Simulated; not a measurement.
# Hg: a listed cell, distorted in several ways

A set of self-consistent runs on Hg under random distortions, swapped elements, to map its energy surface near the listed cell.

Computed with an electronic-structure code (DFT PBE, scalar-relativistic, plane waves, PAW, unless a step's input says otherwise).

1 further run of the same task is left out (set aside as unsound or not needed).

## 1. The starting structure

It takes space group R-3m (No. 166, trigonal). Conventional cell: a = 3.460 Å, b = 3.460 Å, c = 6.702 Å, α = 90.00°, β = 90.00°, γ = 120.00°. Hg (site symmetry -3m) has 6 Hg at 3.00 Å as nearest neighbours.

Coordinates:

```
Hg
1.0
     1.73000    0.99882    2.23400
    -1.73000    0.99882    2.23400
     0.00000   -1.99763    2.23400
Hg
1
Cartesian
  0.0000 0.0000 0.0000
```

The structure comes from the Crystallography Open Database.

## 2. Random moves and strain, cell strained

What differs from the listed cell: strain xx, yy, zz, yz, xz, xy = -2.8, -1.8, -2.7, -0.7, +1.7, -2.0 %.

Contents of input.yaml:

```yaml
crystal:
  lattice:
    - [1.6990164178, 0.9296790899, 2.1951898819]
    - [-1.662789667, 0.9988791081, 2.1361968664]
    - [0.0780423491, -1.9772147178, 2.1874475916]
  atoms:
    - { symbol: Hg, position: [0.0, 0.0, 0.0] }
basis:
  ecutwfc: 420
kpoints:
  mp_grid: { grid: [14, 14, 14] }
hamiltonian:
  xc: pbe
scf:
  occupations: { method: gaussian, width: 0.1 }
output:
  forces: true
  stress: true
  eigenvalues: true
  populations: true
```

Launch:

```sh
> dft run input.yaml --threads 1 --pin off --max-ram 1331MiB --backend cpu --events-out ev --progress --plain --runs-dir out
```

What it wrote, cut to the lines that bear on the results:

```text
Warning: RAYON_NUM_THREADS=1 ignored (pool sized by the plan → 1); use --threads N
[...]
Pseudopotentials: kind: paw
Pseudopotential: Hg, paw, valence charge 20, recommended cutoff 420 eV (normal), Hg.paw
Functional definition: PBE
[...]
Crystal: 1 atoms, lattice volume = 21.471 Å³
Basis set: ecut = 420 eV, 419 PW (Γ), exchange–correlation on 40×40×40 points (8 copies of the dense FFT grid, shifted against one another)
Bands: 14, of which v1, the nominal top of the filled ones, is band 10 counted from 1 (9 counted from 0)
Symmetry: 2 space group operations
Space group: P-1 (ITA 2), of the structure as read, at distance tolerance 2.8e-5 Å
k-points: 1376 of 2744
[...]
SCF iter   1: F=—  HF=-13813.272868 eV  |F-HF|=—  |Δ(HF+E_count)|=         —  Δρ=1.65e-3  dr2=5.55e-4  ethr=1.77e-3  ⟨swp⟩=4.9  Hψ=97369  notcnv=0
[...]
SCF iter   6: F=-13813.273208 eV  HF=-13813.273208 eV  |F-HF|=4.73e-11  |Δ(HF+E_count)|=  1.24e-10  Δρ=5.24e-7  dr2=5.42e-11  ethr=3.26e-12  ⟨swp⟩=1.1  Hψ=53276  notcnv=0
[...]
SCF converged after 6 iterations
Free energy (F): -13813.273208 eV
[...]
E sigma→0 (E₀):  -13813.272503 eV
Entropy (-TS):   -0.001409 eV (-1.409 meV/atom)
Fermi energy:    17.014335 eV
[...]
--- Forces (eV/Å), atoms counted from 1 ---
  atom   1  Hg     0.00000000     0.00000000     0.00000000
[...]
--- Stress (GPa, compression-positive) ---
       11.193547      -0.340989      -0.627716
       -0.340989      10.847412       0.821243
       -0.627716       0.821243      13.911623
  P = ⅓ Tr σ = 11.9842 GPa (119.842 kbar)
--- Band table (eV; the first three rows and the last of 1376) ---
  k-point 0: bands = ["-98.2312", "-46.6471", "-46.6415", "-46.6399", "6.9253", "8.6490", "8.8417", "10.2504", "10.4194", "10.5693", "28.7277", "29.6278", "30.1032", "34.8355"]
[...]
--- Löwdin populations: 1 site ---
  site symbol       q [e]
     0     Hg     19.6377
  spilling = 0.018117 (of n_electrons = 20.000000)
```

Wall time 21 s (1 thread of an Arm CPU, shared host); peak memory 0.59 GiB.

Per atom:

```
atom  Löwdin electrons
 Hg1             19.64
```

The Löwdin counts miss 0.36 of the 20 electrons, which the atomic orbitals do not span, so they are no charges.

## 3. Changing settings: mp_grid.grid [7, 7, 7]

input.yaml: that of step 2 with these lines changed.

```diff
@@ -10,3 +10,3 @@
 kpoints:
-  mp_grid: { grid: [14, 14, 14] }
+  mp_grid: { grid: [7, 7, 7] }
 hamiltonian:
@@ -17,4 +17,3 @@
   forces: true
+  eigenvalues: true
   stress: true
-  eigenvalues: true
-  populations: true
```

Launch:

```sh
> dft run input.yaml --threads 1 --pin off --max-ram 1331MiB --backend cpu --events-out ev --progress --plain --runs-dir out
```

What it wrote, cut to the lines that bear on the results:

```text
Warning: RAYON_NUM_THREADS=1 ignored (pool sized by the plan → 1); use --threads N
[...]
[... 3 set-up lines as earlier in the session ...]
[...]
Crystal: 1 atoms, lattice volume = 21.471 Å³
Basis set: ecut = 420 eV, 419 PW (Γ), exchange–correlation on 40×40×40 points (8 copies of the dense FFT grid, shifted against one another)
Bands: 14, of which v1, the nominal top of the filled ones, is band 10 counted from 1 (9 counted from 0)
[... 2 set-up lines as earlier in the session ...]
k-points: 172 of 343
[...]
SCF iter   1: F=—  HF=-13813.242665 eV  |F-HF|=—  |Δ(HF+E_count)|=         —  Δρ=2.48e-3  dr2=1.15e-3  ethr=1.77e-3  ⟨swp⟩=4.9  Hψ=12151  notcnv=0
[...]
SCF iter   6: F=-13813.242801 eV  HF=-13813.242801 eV  |F-HF|=4.91e-11  |Δ(HF+E_count)|=   3.41e-9  Δρ=8.48e-7  dr2=1.33e-10  ethr=6.16e-11  ⟨swp⟩=2.1  Hψ=7708  notcnv=0
[...]
SCF converged after 6 iterations
Free energy (F): -13813.242801 eV
[...]
E sigma→0 (E₀):  -13813.241473 eV
Entropy (-TS):   -0.002656 eV (-2.656 meV/atom)
Fermi energy:    16.864261 eV
[...]
--- Forces (eV/Å), atoms counted from 1 ---
  atom   1  Hg     0.00000000     0.00000000     0.00000000
[...]
--- Stress (GPa, compression-positive) ---
       10.675427      -1.113567      -0.188830
       -1.113567      10.185758       0.789837
       -0.188830       0.789837      17.179546
  P = ⅓ Tr σ = 12.6802 GPa (126.802 kbar)
--- Band table (eV; the first three rows and the last of 172) ---
  k-point 0: bands = ["-98.2155", "-46.6308", "-46.6285", "-46.6261", "6.9271", "8.6567", "8.8534", "10.2630", "10.4293", "10.5754", "28.7294", "29.6294", "30.1038", "34.8329"]
[...]
```

It took 2.1 s on 1 thread of an Arm CPU, shared host; peak memory 0.3 GiB.

| run | ending | energy change | pressure (GPa) | gap (eV) | force (eV/Å) | cycles | time |
| --- | --- | --- | --- | --- | --- | --- | --- |
| step 2 | converged | 0 | 12.0 | 0.00 | 0.00 | 6 | 21 s |
| variant | converged | +30.4 meV/atom | 12.7 | 0.00 | 0.00 | 6 | 2.1 s |

Changing the k-point mesh moves the energy by +30.4 meV/atom, and the pressure goes from 12.0 to 12.7 GPa. The energy is not variational in the mesh, so the sign tells nothing. Cost: 2.1 s against 21 s. The variant is not converged in its settings.

## 4. One element swapped, cell strained: Hg → Cd, first probe

What differs from the listed cell: Cd takes all sites of Hg, and lengths are scaled by 1.055 as a first guess of the size; strain xx, yy, zz, yz, xz, xy = -3.6, -3.6, -3.6, +0.0, +0.0, +0.0 %.

Contents of input.yaml:

```yaml
crystal:
  lattice:
    - [1.75819443, 1.0150940275, 2.2704077011]
    - [-1.75819443, 1.0150940275, 2.2704077011]
    - [0.0, -2.0301880549, 2.2704077011]
  atoms:
    - { symbol: Cd, position: [0.0, 0.0, 0.0] }
basis:
  ecutwfc: 420
kpoints:
  mp_grid: { grid: [6, 6, 6] }
hamiltonian:
  xc: pbe
scf:
  occupations: { method: gaussian, width: 0.1 }
output:
  forces: true
  stress: true
  eigenvalues: true
```

Launch:

```sh
> dft run input.yaml --threads 1 --pin off --max-ram 1331MiB --backend cpu --events-out ev --progress --plain --runs-dir out
```

What it wrote, cut to the lines that bear on the results:

```text
[...]
SCF converged after 6 iterations
Free energy (F): -8254.460448 eV
[...]
E sigma→0 (E₀):  -8254.459175 eV
Entropy (-TS):   -0.002545 eV (-2.545 meV/atom)
Fermi energy:    12.591279 eV
[...]
--- Forces (eV/Å), atoms counted from 1 ---
  atom   1  Cd     0.00000000    -0.00000000    -0.00000000
[...]
--- Stress (GPa, compression-positive) ---
       -1.576850       0.000000      -0.000000
        0.000000      -1.576850       0.000000
        0.000000       0.000000      -0.410833
  P = ⅓ Tr σ = -1.1882 GPa (-11.882 kbar)
--- Band table (eV; the first three rows and the last of 32) ---
  k-point 0: bands = ["-90.3350", "-51.3713", "-51.3713", "-51.3679", "3.2496", "3.2496", "3.9234", "4.0784", "4.0784", "4.5275", "24.0274", "24.1908", "24.1908", "27.8818"]
[...]
```

It took 0.65 s on 1 thread of an Arm CPU, shared host; peak memory 0.25 GiB.

## 5. One element swapped, cell strained: Hg → Cd

input.yaml: that of step 4 with these lines changed.

```diff
@@ -10,3 +10,3 @@
 kpoints:
-  mp_grid: { grid: [6, 6, 6] }
+  mp_grid: { grid: [15, 15, 15] }
 hamiltonian:
@@ -19 +19,2 @@
   eigenvalues: true
+  populations: true
```

Launch:

```sh
> dft run input.yaml --threads 1 --pin off --max-ram 1331MiB --backend cpu --events-out ev --progress --plain --runs-dir out
```

What it wrote, cut to the lines that bear on the results:

```text
Warning: RAYON_NUM_THREADS=1 ignored (pool sized by the plan → 1); use --threads N
[...]
[... 1 set-up line as earlier in the session ...]
Pseudopotential: Cd, paw, valence charge 20, recommended cutoff 420 eV (normal), Cd.paw
[... 1 set-up line as earlier in the session ...]
[...]
Crystal: 1 atoms, lattice volume = 24.312 Å³
Basis set: ecut = 420 eV, 481 PW (Γ), exchange–correlation on 48×48×48 points (8 copies of the dense FFT grid, shifted against one another)
Bands: 14, of which v1, the nominal top of the filled ones, is band 10 counted from 1 (9 counted from 0)
Symmetry: 12 space group operations
Space group: R-3m (ITA 166), of the structure as read, at distance tolerance 2.9e-5 Å
k-points: 344 of 3375
[...]
SCF iter   1: F=—  HF=-8254.424649 eV  |F-HF|=—  |Δ(HF+E_count)|=         —  Δρ=5.79e-4  dr2=6.58e-5  ethr=1.77e-3  ⟨swp⟩=5.3  Hψ=24361  notcnv=0
[...]
SCF iter   6: F=-8254.424851 eV  HF=-8254.424851 eV  |F-HF|=8.73e-11  |Δ(HF+E_count)|=  6.42e-10  Δρ=7.50e-7  dr2=1.33e-10  ethr=5.63e-12  ⟨swp⟩=1.1  Hψ=13789  notcnv=0
[...]
SCF converged after 6 iterations
Free energy (F): -8254.424851 eV
[...]
E sigma→0 (E₀):  -8254.423854 eV
Entropy (-TS):   -0.001993 eV (-1.993 meV/atom)
Fermi energy:    12.428032 eV
[...]
--- Forces (eV/Å), atoms counted from 1 ---
  atom   1  Cd    -0.00000000     0.00000000    -0.00000000
[...]
--- Stress (GPa, compression-positive) ---
       -1.529494       0.000000      -0.000000
        0.000000      -1.529494       0.000000
        0.000000       0.000000       1.349527
  P = ⅓ Tr σ = -0.5698 GPa (-5.698 kbar)
--- Band table (eV; the first three rows and the last of 344) ---
  k-point 0: bands = ["-90.3202", "-51.3578", "-51.3578", "-51.3515", "3.2613", "3.2613", "3.9353", "4.0896", "4.0896", "4.5308", "24.0292", "24.1932", "24.1932", "27.8860"]
[...]
--- Löwdin populations: 1 site ---
  site symbol       q [e]
     0     Cd     19.5550
  spilling = 0.022250 (of n_electrons = 20.000000)
```

It took 5.7 s on 1 thread of an Arm CPU, shared host; peak memory 0.36 GiB.

Site by site:

```csv
atom,Löwdin electrons
Cd1,19.55
```

The Löwdin counts miss 0.45 of the 20 electrons, which the atomic orbitals do not span, so they are no charges.

[end of part 1 of 2]
